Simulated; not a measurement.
# TiNbB2 (Amm2): settings compared

One crystal, TiNbB2, is run at these levels: LDA, r2SCAN; tasks: band structure, single point, equation of state.

All numbers are computed with an electronic-structure code; they aren't measurements. Logs are shortened: lines on timing, memory, paths and dates and some standing lists are left out, and cuts for length are marked.

## (1) The structure

The structure is orthorhombic, space group Amm2 (No. 38). The conventional cell has a = 3.100 Å, b = 3.297 Å, c = 8.664 Å, α = 90.00°, β = 90.00°, γ = 90.00°. Nb (site symmetry mm2) is surrounded by 7 B at 2.39 to 2.56 Å. Ti (site symmetry mm2) has 7 B at 2.38 to 2.59 Å as nearest neighbours. Around B (site symmetry mm2) lie 2 B at 1.84 Å. B (site symmetry mm2) has 2 B at 1.84 Å as nearest neighbours.

The cell comes from a database or a generator and needn't be the stable form of this composition.

## (2) Band structure, LDA

File input.yaml:

```yaml
crystal:
  lattice:
    - [3.1004604, 0.0, 0.0]
    - [0.0, 1.64838668, 4.33209582]
    - [0.0, -1.64838668, 4.33209582]
  atoms:
    - { symbol: Nb, position: [0.5, 0.85360459, 0.85360459] }
    - { symbol: Ti, position: [0.0, 0.14451185, 0.14451185] }
    - { symbol: B, position: [0.0, 0.44347223, 0.44347223] }
    - { symbol: B, position: [0.5, 0.55841133, 0.55841133] }
hamiltonian:
  xc: lda
  pseudopotentials: { kind: paw }
kpoints:
  mp_grid: { grid: [9, 9, 9] }
  band_path:
    path:
      - [[0.0, 0.0, 0.0], [0.0, 0.2861961262, -0.2861961262], [0.0, 0.0, -0.5], [-0.5, 0.0, -0.5], [-0.5, 0.2861961262, -0.2861961262], [-0.5, 0.0, 0.0], [0.0, 0.0, 0.0], [0.0, -0.5, -0.5], [0.0, -0.2861961262, -0.7138038738], [-0.5, -0.2861961262, -0.7138038738], [-0.5, -0.5, -0.5], [0.0, -0.5, -0.5]]
      - [[-0.5, 0.0, 0.0], [-0.5, -0.5, -0.5]]
    npoints: 14
scf:
  occupations: { method: fermi_dirac, width: 0.05 }
  n_extra_bands: 10
output:
  forces: true
  stress: true
  eigenvalues: true
  fatbands: true
```

Potentials or basis: built-in PAW.

Run with:

```sh
dft run input.yaml --threads 2 --pin off --max-ram 5632MiB --backend cpu --events-out ev --progress --plain --runs-dir out
```

The log of the run:

```text
Warning: RAYON_NUM_THREADS=2 ignored (pool sized by the plan → 2); use --threads N
scf.n_extra_bands = 10 over 16 filled bands (N_el = 31.0): the run solves 26 bands
Engine: dft, x86_64-unknown-linux-gnu
Pseudopotentials: kind: paw
Pseudopotential: Nb, paw, valence charge 13, recommended cutoff 420 eV (normal), Nb.paw
Pseudopotential: Ti, paw, valence charge 12, recommended cutoff 420 eV (normal), Ti.paw
Pseudopotential: B, paw, valence charge 3, recommended cutoff 420 eV (normal), B.paw
Functional definition: SPW92
  exchange = slater_x
  correlation = pw_c
Crystal: 4 atoms, lattice volume = 44.281 Å³
Basis set: ecut = 420 eV, 861 PW (Γ)
Bands: 26, of which v1, the nominal top of the filled ones, is band 16 counted from 1 (15 counted from 0)
Symmetry: 4 space group operations
Space group: Amm2 (ITA 38), of the structure as read, at distance tolerance 3.5e-5 Å
k-points: 125 of 729 (time reversal used)
Non-local potential: Nb, projectors of the file, l = 0: 3, l = 1: 2, l = 2: 2, l = 3: 1
Non-local potential: Ti, projectors of the file, l = 0: 3, l = 1: 2, l = 2: 3, l = 3: 1
Non-local potential: B, projectors of the file, l = 0: 2, l = 1: 2, l = 2: 1
PAW form: soft (Blöchl's): semilocal exchange-correlation on the pseudo side does not see the compensation charge
PAW frozen core: Nb, regenerated for the run's functional, and the local potential with it (the file was generated under x = pbe(κ = 0.804, μ = 0.2195149727645171), c = pbe(β = 0.06672455060314922))
PAW frozen core: Ti, regenerated for the run's functional, and the local potential with it (the file was generated under x = pbe(κ = 0.804, μ = 0.2195149727645171), c = pbe(β = 0.06672455060314922))
PAW frozen core: B, regenerated for the run's functional, and the local potential with it (the file was generated under x = pbe(κ = 0.804, μ = 0.2195149727645171), c = pbe(β = 0.06672455060314922))
PAW one-centre angular grid: Nb, 590 points (default); XC on 64 Gauss nodes
PAW one-centre angular grid: Ti, 590 points (default); XC on 64 Gauss nodes
PAW one-centre angular grid: B, 110 points (default); XC on 64 Gauss nodes
Initial density: superposition of atomic densities (neutral atoms: chi_scale 0, normalization atom), corrected by the library's trained network
Initial wavefunctions: pseudopotential atomic-orbital guess
Functional: x = slater, c = lda
SCF iter   1: F=—  HF=-7195.865554 eV  |F-HF|=—  |Δ(HF+E_count)|=         —  Δρ=6.59e-3  dr2=1.64e-2  ethr=1.77e-3  ⟨swp⟩=5.6  Hψ=14011  notcnv=0  defer=172
preconditioner: auto → Kerker (q_TF=auto, 2.571 Å⁻¹)  [metal: Δε(μ)=0.003 eV  Ē_g=8.537 eV  σ=0.050 eV  W_gap=0.01  n_scr=12 (ndim 8)  ℏωp=21.6 eV  f_vac=0.000  D(μ)=1.80/eV (n_scr^D=12)]
SCF iter   2: F=—  HF=-7195.862864 eV  |F-HF|=—  |Δ(HF+E_count)|=   2.69e-3  Δρ=3.88e-3  dr2=7.17e-3  ethr=5.29e-5  ⟨swp⟩=1.0  Hψ=4256  notcnv=0  defer=189
SCF iter   3: F=—  HF=-7195.861177 eV  |F-HF|=—  |Δ(HF+E_count)|=   1.69e-3  Δρ=5.41e-4  dr2=2.13e-4  ethr=2.31e-5  ⟨swp⟩=2.3  Hψ=3719  notcnv=0  defer=189
SCF iter   4: F=—  HF=-7195.861132 eV  |F-HF|=—  |Δ(HF+E_count)|=   4.53e-5  Δρ=8.60e-5  dr2=2.41e-6  ethr=6.88e-7  ⟨swp⟩=2.2  Hψ=3731  notcnv=0  defer=189
SCF iter   5: F=—  HF=-7195.861133 eV  |F-HF|=—  |Δ(HF+E_count)|=   7.90e-7  Δρ=2.35e-5  dr2=1.89e-7  ethr=7.78e-9  ⟨swp⟩=2.4  Hψ=4157  notcnv=0  defer=189
SCF iter   6: F=-7195.861133 eV  HF=-7195.861133 eV  |F-HF|=8.01e-9  |Δ(HF+E_count)|=   2.37e-8  Δρ=4.05e-6  dr2=1.18e-8  ethr=3.23e-10  ⟨swp⟩=8.0  Hψ=11546  notcnv=0
SCF 1 converged in 6 iterations: F = -7195.861133 eV  dr2 = 1.18e-8
NSCF: frozen V_eff on 170 k-points
SCF converged after 6 iterations
Free energy (F): -7195.861133 eV
Harris-Foulkes:  -7195.861133 eV  (|F-HF|=8.01e-9)
Internal energy: -7195.846637 eV  (E = F + TS)
E sigma→0 (E₀):  -7195.853885 eV
Entropy (-TS):   -0.014495 eV (-3.624 meV/atom)
Fermi energy:    15.342415 eV
--- Per-component energies (eV) ---
  E_band       = -173.880513
  E_kinetic    = 766.567193
  E_local      = -1503.887572  (includes V_loc(G=0)·N_el)
  E_nonlocal   = 156.537108
  E_hartree    = 554.004204
  E_xc         = -337.595332
  E_vxc        = -413.737862  (∫ρ·V_xc dr)
  E_paw        = -4108.217691  (= ΣΔE_a)
  E_vpaw       = -287.369904  (= ΣTr[D̂ρ^β])
  E_aug_tail   = 0.000096  (compensation charges beyond the density's cutoff)
  E_ewald      = -2724.097957
  E_core_change = 0.843313  (= ΣΔE_core)
  E_smearing   = -0.014495  (= −TS)
  E_closure    = -0.000000  (closes the sum)
  Σ components = -7195.861133   (vs F -7195.861133, Δ=0.00e0)
--- Forces (eV/Å), atoms counted from 1 ---
  atom   1  Nb     0.00000000     0.00000000     0.18793730
  atom   2  Ti    -0.00000000     0.00000000    -0.12056134
  atom   3  B      0.00000000     0.00000000     0.04349188
  atom   4  B     -0.00000000     0.00000000    -0.11082433
  max |Σ_I F_I| component: 4.35e-5 eV/Å
--- Stress (GPa, compression-positive) ---
      -10.428713       0.000000      -0.000000
        0.000000     -11.245666       0.000000
       -0.000000       0.000000     -11.076834
  P = ⅓ Tr σ = -10.9171 GPa (-109.171 kbar)
--- Band table (eV; the first three rows and the last of 125) ---
  k-point 0: bands = ["-40.3481", "-38.8430", "-17.0055", "-16.9336", "-16.7998", "-14.9932", "-14.9485", "-14.7320", "4.4151", "9.5689", "12.7081", "12.8268", "13.2409", "13.3879", "15.3723", "16.3002", "16.8501", "17.3362", "18.0635", "18.2111", "19.0454", "20.8931", "20.9785", "22.4977", "23.5726", "24.4494"]
  k-point 1: bands = ["-40.3463", "-38.8411", "-17.0019", "-16.9509", "-16.7970", "-15.0052", "-14.9708", "-14.7300", "4.5838", "9.7105", "11.7715", "12.9755", "13.3515", "13.9739", "15.5788", "16.2055", "16.2699", "17.0057", "17.8961", "18.9475", "19.3561", "20.1550", "21.4834", "22.2534", "23.5708", "24.3816"]
  k-point 2: bands = ["-40.3418", "-38.8362", "-17.0044", "-16.9838", "-16.7899", "-15.0773", "-14.9831", "-14.7250", "5.0234", "9.9979", "11.0017", "13.1294", "13.1319", "14.2951", "15.7847", "15.7855", "16.5100", "16.5508", "17.4459", "19.3202", "19.4364", "20.1139", "21.2450", "22.4796", "23.3777", "24.6901"]
  k-point 124: bands = ["-40.3213", "-38.8040", "-17.0466", "-16.9801", "-16.9215", "-15.1502", "-14.9673", "-14.9244", "7.1819", "8.1990", "11.5267", "12.2228", "13.7630", "13.9190", "15.2341", "15.3052", "15.4625", "16.3875", "17.7792", "18.3677", "18.9124", "19.9211", "22.7164", "23.6332", "25.5136", "26.1267"]
```

Run time: 6.7 s. Hardware: 2 threads of Intel Xeon 6975P-C (Granite Rapids), shared host; peak memory 0.47 GiB.

Results:

* Free energy: -7195.8611 eV
* Pressure: -10.9 GPa
* Largest force: 0.188 eV/Å
* Band gap on the k mesh: none (metal or under the smearing width)

Forces in eV/Å, atoms in the order of the input:
```
Nb   0.000  0.000  0.188
Ti   0.000  0.000 -0.121
B    0.000  0.000  0.043
B    0.000  0.000 -0.111
```

Levels at the corners of the path, in eV from the Fermi level:
```csv
point,band 12,band 13,band 14,band 15,band 16,band 17,band 18,band 19,band 20,band 21
Γ,-2.52,-2.10,-1.95,0.03,0.96,1.51,1.99,2.72,2.87,3.70
X,-2.99,-2.60,-1.32,-0.10,0.46,0.96,1.67,2.65,3.43,3.69
S,-3.07,-2.91,-1.57,-0.03,0.09,1.46,2.17,2.66,3.01,3.47
R,-3.45,-3.02,-2.25,-0.59,-0.35,3.01,3.59,3.63,4.39,5.46
A,-3.65,-2.54,-2.06,-0.60,-0.26,2.78,3.14,3.49,4.23,5.28
Z,-2.72,-2.61,-2.23,-1.34,-0.74,3.18,3.45,3.46,4.07,4.20
Γ,-2.52,-2.10,-1.95,0.03,0.96,1.51,1.99,2.72,2.87,3.70
Y,-2.38,-2.36,-2.23,-0.48,1.57,2.04,2.51,2.84,3.33,3.43
X1,-2.99,-2.60,-1.32,-0.10,0.46,0.96,1.67,2.65,3.43,3.69
A1,-3.65,-2.54,-2.06,-0.60,-0.26,2.78,3.14,3.49,4.23,5.28
T,-2.97,-1.90,-0.98,-0.62,-0.15,0.88,1.13,1.83,1.86,3.62
Y,-2.38,-2.36,-2.23,-0.48,1.57,2.04,2.51,2.84,3.33,3.43
Z,-2.72,-2.61,-2.23,-1.34,-0.74,3.18,3.45,3.46,4.07,4.20
T,-2.97,-1.90,-0.98,-0.62,-0.15,0.88,1.13,1.83,1.86,3.62
```

Caveat: the PAW data sets come from PBE, with cores solved anew for the run's functional, which leaves a small shift of forces and pressure.

## (3) Single point, LDA, 10.41 Å³/atom (volume scaled by 0.94)

File input.yaml:

```yaml
crystal:
  lattice:
    - [3.0371679385, 0.0, 0.0]
    - [0.0, 1.6147366935, 4.2436608869]
    - [0.0, -1.6147366935, 4.2436608869]
  atoms:
    - { symbol: Nb, position: [0.5, 0.85360459, 0.85360459] }
    - { symbol: Ti, position: [0.0, 0.14451185, 0.14451185] }
    - { symbol: B, position: [0.0, 0.44347223, 0.44347223] }
    - { symbol: B, position: [0.5, 0.55841133, 0.55841133] }
hamiltonian:
  xc: lda
  pseudopotentials: { kind: paw }
kpoints:
  mp_grid: { grid: [9, 9, 9] }
scf:
  occupations: { method: fermi_dirac, width: 0.05 }
output:
  forces: true
  stress: true
  eigenvalues: true
```

Potentials or basis: built-in PAW.

Run with:

```sh
dft run input.yaml --threads 2 --pin off --max-ram 5632MiB --backend cpu --events-out ev --progress --plain --runs-dir out
```

The log of the run:

```text
Warning: RAYON_NUM_THREADS=2 ignored (pool sized by the plan → 2); use --threads N
Engine: dft, x86_64-unknown-linux-gnu
Pseudopotentials: kind: paw
Pseudopotential: Nb, paw, valence charge 13, recommended cutoff 420 eV (normal), Nb.paw
Pseudopotential: Ti, paw, valence charge 12, recommended cutoff 420 eV (normal), Ti.paw
Pseudopotential: B, paw, valence charge 3, recommended cutoff 420 eV (normal), B.paw
Functional definition: SPW92
  exchange = slater_x
  correlation = pw_c
Crystal: 4 atoms, lattice volume = 41.624 Å³
Basis set: ecut = 420 eV, 809 PW (Γ)
Bands: 20, of which v1, the nominal top of the filled ones, is band 16 counted from 1 (15 counted from 0)
Symmetry: 4 space group operations
Space group: Amm2 (ITA 38), of the structure as read, at distance tolerance 3.5e-5 Å
k-points: 125 of 729 (time reversal used)
Non-local potential: Nb, projectors of the file, l = 0: 3, l = 1: 2, l = 2: 2, l = 3: 1
Non-local potential: Ti, projectors of the file, l = 0: 3, l = 1: 2, l = 2: 3, l = 3: 1
Non-local potential: B, projectors of the file, l = 0: 2, l = 1: 2, l = 2: 1
PAW form: soft (Blöchl's): semilocal exchange-correlation on the pseudo side does not see the compensation charge
PAW frozen core: Nb, regenerated for the run's functional, and the local potential with it (the file was generated under x = pbe(κ = 0.804, μ = 0.2195149727645171), c = pbe(β = 0.06672455060314922))
PAW frozen core: Ti, regenerated for the run's functional, and the local potential with it (the file was generated under x = pbe(κ = 0.804, μ = 0.2195149727645171), c = pbe(β = 0.06672455060314922))
PAW frozen core: B, regenerated for the run's functional, and the local potential with it (the file was generated under x = pbe(κ = 0.804, μ = 0.2195149727645171), c = pbe(β = 0.06672455060314922))
[... 20 lines left out ...]
Entropy (-TS):   -0.013759 eV (-3.440 meV/atom)
Fermi energy:    16.432870 eV
--- Per-component energies (eV) ---
  E_band       = -138.917667
  E_kinetic    = 774.989327
  E_local      = -1432.060349  (includes V_loc(G=0)·N_el)
  E_nonlocal   = 157.168199
  E_hartree    = 533.359439
  E_xc         = -340.380553
  E_vxc        = -417.352745  (∫ρ·V_xc dr)
  E_paw        = -4108.960391  (= ΣΔE_a)
  E_vpaw       = -288.381434  (= ΣTr[D̂ρ^β])
  E_aug_tail   = 0.000102  (compensation charges beyond the density's cutoff)
  E_ewald      = -2780.866258
  E_core_change = 0.843313  (= ΣΔE_core)
  E_smearing   = -0.013759  (= −TS)
  E_closure    = -0.000000  (closes the sum)
  Σ components = -7195.920930   (vs F -7195.920930, Δ=0.00e0)
--- Forces (eV/Å), atoms counted from 1 ---
  atom   1  Nb     0.00000000     0.00000000    -0.05151204
  atom   2  Ti     0.00000000     0.00000000    -0.00281177
  atom   3  B      0.00000000     0.00000000    -0.00949002
  atom   4  B      0.00000000     0.00000000     0.06387053
  max |Σ_I F_I| component: 5.67e-5 eV/Å
--- Stress (GPa, compression-positive) ---
        5.591075       0.000000       0.000000
        0.000000       3.922388       0.000000
        0.000000       0.000000       3.984206
  P = ⅓ Tr σ = 4.4992 GPa (44.992 kbar)
--- Band table (eV; the first three rows and the last of 125) ---
  k-point 0: bands = ["-39.0639", "-37.5690", "-15.7807", "-15.6599", "-15.5121", "-13.7411", "-13.6895", "-13.4387", "5.2760", "10.4201", "13.6286", "13.8111", "14.3285", "14.3942", "16.4795", "17.4771", "18.0622", "18.5984", "19.3934", "19.5425"]
  k-point 1: bands = ["-39.0614", "-37.5666", "-15.7755", "-15.6826", "-15.5082", "-13.7608", "-13.7132", "-13.4365", "5.4587", "10.5770", "12.7301", "13.8812", "14.3571", "15.1295", "16.6806", "17.3765", "17.4322", "18.2319", "19.2021", "20.3382"]
  k-point 2: bands = ["-39.0549", "-37.5607", "-15.7695", "-15.7339", "-15.4984", "-13.8525", "-13.7277", "-13.4308", "5.9294", "10.9027", "11.9206", "14.0763", "14.1196", "15.4780", "16.9031", "16.9111", "17.6870", "17.7330", "18.6940", "20.7216"]
  k-point 124: bands = ["-39.0268", "-37.5199", "-15.8297", "-15.7509", "-15.6442", "-13.9383", "-13.7143", "-13.6568", "8.0966", "9.1063", "12.5856", "13.2345", "14.8677", "14.9452", "16.2955", "16.3857", "16.5552", "17.5260", "19.0452", "19.6892"]
```

It took 2.4 s on 2 threads of Intel Xeon 6975P-C (Granite Rapids), shared host; peak memory 0.45 GiB.

Results:

* Free energy: -7195.9209 eV
* Pressure: 4.5 GPa
* Largest force: 0.064 eV/Å
* Band gap on the k mesh: none (metal or under the smearing width)

Caveat: the PAW data sets come from PBE, with cores solved anew for the run's functional, which leaves a small shift of forces and pressure.

## (4) Single point, LDA, 10.63 Å³/atom (volume scaled by 0.96)

input.yaml, as its differences from that of step 3:

```diff
@@ -2,5 +2,5 @@
   lattice:
-    - [3.0371679385, 0.0, 0.0]
-    - [0.0, 1.6147366935, 4.2436608869]
-    - [0.0, -1.6147366935, 4.2436608869]
+    - [3.0585571498, 0.0, 0.0]
+    - [0.0, 1.6261084534, 4.2735468074]
+    - [0.0, -1.6261084534, 4.2735468074]
   atoms:
@@ -21 +21,5 @@
   eigenvalues: true
+  write_density: true
+  write_potential: true
+  elf: true
+  volumetric_format: npy
```

Run with:

```sh
dft run input.yaml --threads 2 --pin off --max-ram 5632MiB --backend cpu --events-out ev --progress --plain --runs-dir out
```

Wall time 3.5 s (2 threads of Intel Xeon 6975P-C (Granite Rapids), shared host); peak memory 0.46 GiB.

Results (log left out):

- Free energy: -7195.9298 eV
- Pressure: -1.2 GPa
- Largest force: 0.045 eV/Å
- Band gap on the k mesh: none (metal or under the smearing width)

Caveat: the PAW data sets come from PBE, with cores solved anew for the run's functional, which leaves a small shift of forces and pressure.

## (5) Single point, LDA, 10.85 Å³/atom (volume scaled by 0.98)

input.yaml, as its differences from that of step 4:

```diff
@@ -2,5 +2,5 @@
   lattice:
-    - [3.0585571498, 0.0, 0.0]
-    - [0.0, 1.6261084534, 4.2735468074]
-    - [0.0, -1.6261084534, 4.2735468074]
+    - [3.0796513139, 0.0, 0.0]
+    - [0.0, 1.6373233488, 4.3030204754]
+    - [0.0, -1.6373233488, 4.3030204754]
   atoms:
@@ -21,5 +21 @@
   eigenvalues: true
-  write_density: true
-  write_potential: true
-  elf: true
-  volumetric_format: npy
```

Run with:

```sh
dft run input.yaml --threads 2 --pin off --max-ram 5632MiB --backend cpu --events-out ev --progress --plain --runs-dir out
```

Run time: 2.5 s. Hardware: 2 threads of Intel Xeon 6975P-C (Granite Rapids), shared host; peak memory 0.45 GiB.

It converged, with:

```yaml
Free_energy: -7195.9089 eV
Pressure: -6.3 GPa
Largest_force: 0.114 eV/Å
Band_gap_on_the_k_mesh: none (metal or under the smearing width)
```

Caveat: the PAW data sets come from PBE, with cores solved anew for the run's functional, which leaves a small shift of forces and pressure.

## (6) Single point, LDA, 11.07 Å³/atom

input.yaml, as its differences from that of step 5:

```diff
@@ -2,5 +2,5 @@
   lattice:
-    - [3.0796513139, 0.0, 0.0]
-    - [0.0, 1.6373233488, 4.3030204754]
-    - [0.0, -1.6373233488, 4.3030204754]
+    - [3.1004604, 0.0, 0.0]
+    - [0.0, 1.64838668, 4.33209582]
+    - [0.0, -1.64838668, 4.33209582]
   atoms:
```

Potentials or basis: built-in PAW.

Run with:

```sh
dft run input.yaml --threads 2 --pin off --max-ram 5632MiB --backend cpu --events-out ev --progress --plain --runs-dir out
```

Wall time 2.5 s (2 threads of Intel Xeon 6975P-C (Granite Rapids), shared host); peak memory 0.45 GiB.

Results (log left out):

| Item | Value |
| --- | --- |
| Free energy | -7195.8611 eV |
| Pressure | -10.9 GPa |
| Largest force | 0.188 eV/Å |
| Band gap on the k mesh | none (metal or under the smearing width) |

Caveat: the PAW data sets come from PBE, with cores solved anew for the run's functional, which leaves a small shift of forces and pressure.

## (7) Single point, LDA, 11.29 Å³/atom (volume scaled by 1.02)

input.yaml, as its differences from that of step 6:

```diff
@@ -2,5 +2,5 @@
   lattice:
-    - [3.1004604, 0.0, 0.0]
-    - [0.0, 1.64838668, 4.33209582]
-    - [0.0, -1.64838668, 4.33209582]
+    - [3.1209938487, 0.0, 0.0]
+    - [0.0, 1.6593034662, 4.3607860324]
+    - [0.0, -1.6593034662, 4.3607860324]
   atoms:
```

Run with:

```sh
dft run input.yaml --threads 2 --pin off --max-ram 5632MiB --backend cpu --events-out ev --progress --plain --runs-dir out
```

Run time: 3 s. Hardware: 2 threads of Intel Xeon 6975P-C (Granite Rapids), shared host; peak memory 0.45 GiB.

Results (log left out):

```
Free energy            : -7195.7891 eV
Pressure               : -15.1 GPa
Largest force          : 0.256 eV/Å
Band gap on the k mesh : none (metal or under the smearing width)
```

Caveat: the PAW data sets come from PBE, with cores solved anew for the run's functional, which leaves a small shift of forces and pressure.

## (8) Single point, LDA, 11.51 Å³/atom (volume scaled by 1.04)

input.yaml, as its differences from that of step 7:

```diff
@@ -2,5 +2,5 @@
   lattice:
-    - [3.1209938487, 0.0, 0.0]
-    - [0.0, 1.6593034662, 4.3607860324]
-    - [0.0, -1.6593034662, 4.3607860324]
+    - [3.1412606104, 0.0, 0.0]
+    - [0.0, 1.670078466, 4.3891036183]
+    - [0.0, -1.670078466, 4.3891036183]
   atoms:
@@ -21 +21,5 @@
   eigenvalues: true
+  write_density: true
+  write_potential: true
+  elf: true
+  volumetric_format: npy
```

Run with:

```sh
dft run input.yaml --threads 2 --pin off --max-ram 5632MiB --backend cpu --events-out ev --progress --plain --runs-dir out
```

Wall time 3.5 s (2 threads of Intel Xeon 6975P-C (Granite Rapids), shared host); peak memory 0.47 GiB.

The run converged. Its results:

```
Free energy            : -7195.6952 eV
Pressure               : -18.8 GPa
Largest force          : 0.320 eV/Å
Band gap on the k mesh : none (metal or under the smearing width)
```

Caveat: the PAW data sets come from PBE, with cores solved anew for the run's functional, which leaves a small shift of forces and pressure.

[end of part 1 of 2]
